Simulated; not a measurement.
# C₂H₆InN: Born-Oppenheimer dynamics

What does C₂H₆InN do in its first 40 fs with a Langevin thermostat, with the temperature set to 500 K?

Method: revPBE/def2-SVP; program: unnamed code, Gaussian basis.

## (1) The relaxed structure

The structure was relaxed beforehand with PBE0-D4 in a triple-zeta def2 set. In takes the def2 core potential; no spin-orbit term is included.

10 atoms, charge 0, spin multiplicity 1.

Atoms are counted from 1 here; the program's logs count them from 0.

Bond lengths: N1–C2 1.360 Å, N1–H5 1.002 Å, N1–H6 1.011 Å, C2–C3 1.346 Å, C2–H7 1.086 Å, C3–H8 1.083 Å, C3–H9 1.080 Å, In4–H10 1.882 Å. Angles: C2–N1–H5 120.1°, C2–N1–H6 118.8°, H5–N1–H6 118.0°, N1–C2–C3 125.9°, N1–C2–H7 114.3°, C3–C2–H7 119.7°, C2–C3–H8 121.8°, C2–C3–H9 119.3°, H8–C3–H9 118.7°.

## (2) Dynamics

The input, in.yaml:

```yaml
crystal:
  periodic: [false, false, false]
  atoms:
    - {symbol: N, position_ang: [-0.984458, 0.651702, -0.528806]}
    - {symbol: C, position_ang: [-0.650967, -0.572363, -0.038898]}
    - {symbol: C, position_ang: [0.166623, -0.810378, 1.003798]}
    - {symbol: In, position_ang: [2.023014, 0.116674, -1.119909]}
    - {symbol: H, position_ang: [-1.500439, 0.727352, -1.384402]}
    - {symbol: H, position_ang: [-0.465197, 1.460514, -0.215237]}
    - {symbol: H, position_ang: [-1.087591, -1.406028, -0.581653]}
    - {symbol: H, position_ang: [0.569680, -0.006937, 1.607476]}
    - {symbol: H, position_ang: [0.353054, -1.830440, 1.306674]}
    - {symbol: H, position_ang: [1.659181, 1.618803, -0.046043]}
basis:
  gaussian: {orbitals: def2-SVP}
hamiltonian: {xc: {name: revPBE}}
md: {timestep: 2 fs, n_steps: 20, ensemble: nvt_langevin, temperature: 500, initial_velocities: maxwell_boltzmann, friction: 0.01, seed: 186}
```

Run with:

```
$ dft run in.yaml --threads 4 --pin off --events-out ev --progress --plain --max-ram 10444MiB
```

The program printed, cut to the lines that bear on the results:

```text
Functional definition: revPBE
  name "revPBE"
  cite "Zhang & Yang, Phys. Rev. Lett. 80, 890 (1998) doi:10.1103/PhysRevLett.80.890"
  cite "Perdew, Burke & Ernzerhof, Phys. Rev. Lett. 77, 3865 (1996) doi:10.1103/PhysRevLett.77.3865"
[...]
1152 factors; their error is unknown
[...]
mean field -8832.37133179 eV, -324.5836596471 hartree, gradient 2.5e-5 eV, S^2 0.000000; 0 other end points of the search recorded, 0 dependent functions left out
[...]
reference -8832.37138304 eV, -324.5836615303 hartree; 23, 23 occupied and 75, 75 virtual orbitals, 1152 factors
md step     0: t =     0.00 fs  T =   450.0 K  F+E_penalty+E_count = -8832.37133179 eV  E_kin = 0.581670 eV  (30 SCF iters)
[...]
md step     5: t =    10.00 fs  T =   316.5 K  F+E_penalty+E_count = -8832.20112824 eV  E_kin = 0.409096 eV  (32 SCF iters)
[...]
md step    10: t =    20.00 fs  T =   268.7 K  F+E_penalty+E_count = -8832.12305321 eV  E_kin = 0.347375 eV  (32 SCF iters)
[...]
md step    15: t =    30.00 fs  T =   386.1 K  F+E_penalty+E_count = -8832.11888152 eV  E_kin = 0.499057 eV  (32 SCF iters)
[...]
md step    19: t =    38.00 fs  T =   458.4 K  F+E_penalty+E_count = -8832.13346547 eV  E_kin = 0.592563 eV  (31 SCF iters)
[...]
md step    20: t =    40.00 fs  T =   480.1 K  F+E_penalty+E_count = -8832.03049943 eV  E_kin = 0.620618 eV  (30 SCF iters)
Total energy: -8832.03055340 eV, -324.5711362723 hartree
Atom 0 at    -0.856273     0.595954    -0.485137 Å, force    -2.754570     0.746856    -0.322215 eV/Å
Atom 1 at    -0.722941    -0.670020     0.104999 Å, force     1.112131     1.990082     0.394070 eV/Å
Atom 2 at     0.111064    -0.801416     1.145892 Å, force    -0.150833    -1.864737     0.504435 eV/Å
Atom 3 at     1.982068     0.123954    -1.164169 Å, force     0.095089     0.240387     0.077046 eV/Å
Atom 4 at    -1.861413     0.684788    -0.902847 Å, force     2.075590     0.347580     0.684937 eV/Å
Atom 5 at    -0.666078     1.340274     0.251920 Å, force    -0.392810    -0.704347    -1.219420 eV/Å
Atom 6 at    -1.121129    -1.542192    -0.363664 Å, force    -0.647348    -0.787558    -0.870748 eV/Å
Atom 7 at     0.535293    -0.033324     1.766653 Å, force     0.348840     0.763466     0.282695 eV/Å
Atom 8 at     0.243973    -1.841364     1.419791 Å, force     0.419673    -0.502105     0.654267 eV/Å
Atom 9 at     2.148144     1.565494     0.166180 Å, force    -0.105759    -0.229625    -0.185067 eV/Å
Dipole moment:    -0.752085    -0.102961     0.078246 e Å
```

Wall time 9 s (4 threads of AMD EPYC 9R45, shared host).

## (3) The trajectory

Step by step, with energies from the first frame:

```
time (fs)  T (K)  potential (meV)  N1–C2 (Å)
      0.0    450              0.0      1.360
      2.0    324            151.4      1.338
      4.0    264            278.4      1.324
      6.0    314            214.2      1.319
      8.0    303            273.9      1.328
     10.0    316            170.2      1.347
     12.0    319            216.8      1.374
     14.0    254            280.9      1.408
     16.0    245            274.3      1.439
     18.0    208            329.5      1.461
     20.0    269            248.3      1.469
     22.0    246            320.9      1.463
     24.0    275            287.7      1.449
     26.0    284            275.4      1.429
     28.0    349            243.8      1.404
     30.0    386            252.4      1.382
     32.0    377            254.9      1.370
     34.0    435            216.0      1.368
     36.0    452            269.2      1.374
     38.0    458            237.9      1.385
     40.0    480            340.8      1.403
```

Positions (Å) and forces (eV/Å) at 40.0 fs:

```xyz
10

N    -0.856    0.596   -0.485   -2.755    0.747   -0.322
C    -0.723   -0.670    0.105    1.112    1.990    0.394
C     0.111   -0.801    1.146   -0.151   -1.865    0.504
In    1.982    0.124   -1.164    0.095    0.240    0.077
H    -1.861    0.685   -0.903    2.076    0.348    0.685
H    -0.666    1.340    0.252   -0.393   -0.704   -1.219
H    -1.121   -1.542   -0.364   -0.647   -0.788   -0.871
H     0.535   -0.033    1.767    0.349    0.763    0.283
H     0.244   -1.841    1.420    0.420   -0.502    0.654
H     2.148    1.565    0.166   -0.106   -0.230   -0.185
```

## (4) Outcome

| quantity | value |
| --- | --- |
| length | 20 steps of 2.0 fs |
| temperature, first and last frame | 450, 480 K |
| temperature, second half | mean 365 K, from 246 to 480 K |
| swing of the potential | 341 meV |
| range of N1–C2 | 1.319 to 1.469 Å |

**Reading.** The temperature starts at 450 K and ranges from 208 to 480 K; in so small a system it swings widely. N1–C2 swings most, by 0.15 Å; no bond breaks. A run of 40 fs gives no averages.
